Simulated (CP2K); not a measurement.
## TaTiCN: single point with PBEsol

Crystal: TaTiCN.

```
CELL_PARAMETERS angstrom
3.09317 0.00000 0.00000
-1.54659 2.67876 0.00000
-1.54659 -0.89292 5.08477
ATOMIC_POSITIONS crystal
Ta 0.49388 0.74694 0.24082
Ti 0.50878 0.25439 0.76318
N 0.00142 0.50071 0.50213
C 0.99591 0.99796 0.99387
```

The cell comes from a database or a generator and needn't be the stable form of this composition.

```json
{
 "Program": "CP2K 2026.2",
 "Task": "single point",
 "Functional": "PBEsol",
 "Potentials or basis": "POTENTIAL_UZH Ta GTH-PBE-q13, Ti GTH-PBE-q12, N GTH-PBE-q5, C GTH-PBE-q4; TZVP-MOLOPT-PBE-GTH basis",
 "Density cutoff": "6123 eV",
 "k mesh": "10 × 10 × 10",
 "Occupations": "fermi-dirac, width 0.05 eV",
 "Spin": "no spin polarisation",
 "SCF solver": "diagonalisation with k points",
 "Quickstep method": "GPW",
 "EPS_DEFAULT": "1.0E-10",
 "EPS_SCF": "1.0E-6",
 "MAX_SCF": "100",
 "SCF_GUESS": "ATOMIC",
 "k points reduced by the point group": "yes",
 "Mesh centred on Gamma": "yes",
 "CHOLESKY": "OFF",
 "EPS_EIGVAL": "1.0E-7",
 "MIXING METHOD": "BROYDEN_MIXING",
 "MIXING ALPHA": "0.4",
 "NBUFFER": "8",
 "NGRIDS": "5",
 "ADDED_MOS": "[20]",
 "MPI ranks": "3",
 "REL_CUTOFF (Ry)": "60 Ry",
 "MIXING BETA (1/bohr)": "1.5 1/bohr",
 "CUTOFF of the grids": "450 Ry"
}
```

```yaml
Pressure: -9.0 GPa
Largest_force: 0.266 eV/Å
Band_gap_on_the_k_mesh: none (metal or under the smearing width)
Mulliken_charges: Ta +0.52; Ti +0.65; N -1.28; C +0.11 e
Hirshfeld_charges: Ta +0.36; Ti +0.24; N -0.27; C -0.33 e
```

Forces in eV/Å, atoms in the order of the input:
```
Ta   0.000  0.000  0.178
Ti   0.001  0.001 -0.111
N   -0.003 -0.002 -0.266
C    0.000  0.000  0.180
```

Stress tensor (GPa, compression positive):
```
-8.81  0.00  0.00
 0.00 -8.81  0.00
 0.00  0.00 -9.31
```

Levels at points of the mesh, in eV from the Fermi level:
```
           k point  band 13  band 14  band 15  band 16  band 17  band 18  band 19  band 20  band 21  band 22
(0.00, 0.00, 0.00)    -5.37    -1.52    -1.34    -1.34    -0.80    -0.80    -0.79     0.74     0.74     2.28
(0.00, 0.00, 0.50)    -4.60    -4.60    -3.51    -3.51     0.25     0.25     0.48     0.92     0.92     1.16
(0.00, 0.50, 0.00)    -5.55    -4.77    -4.29    -3.55    -1.09     0.31     2.04     2.43     3.58     3.83
(0.00, 0.50, 0.50)    -5.38    -4.66    -3.64    -2.51    -2.37     1.91     2.03     2.15     2.70     3.75
```

Run time: 3.5 min on 3 MPI ranks on Intel(R) Xeon(R) Platinum 8259CL CPU @ 2.50GHz (Skylake/Cascade Lake) (shared host).

Caveat: Mulliken charges move with the basis; the potentials were made for another functional, which shifts forces and pressure; the basis of atomic orbitals isn't converged, which shifts pressures, moduli and gaps. The run has no spin-orbit coupling, so splittings on Ta are missing.
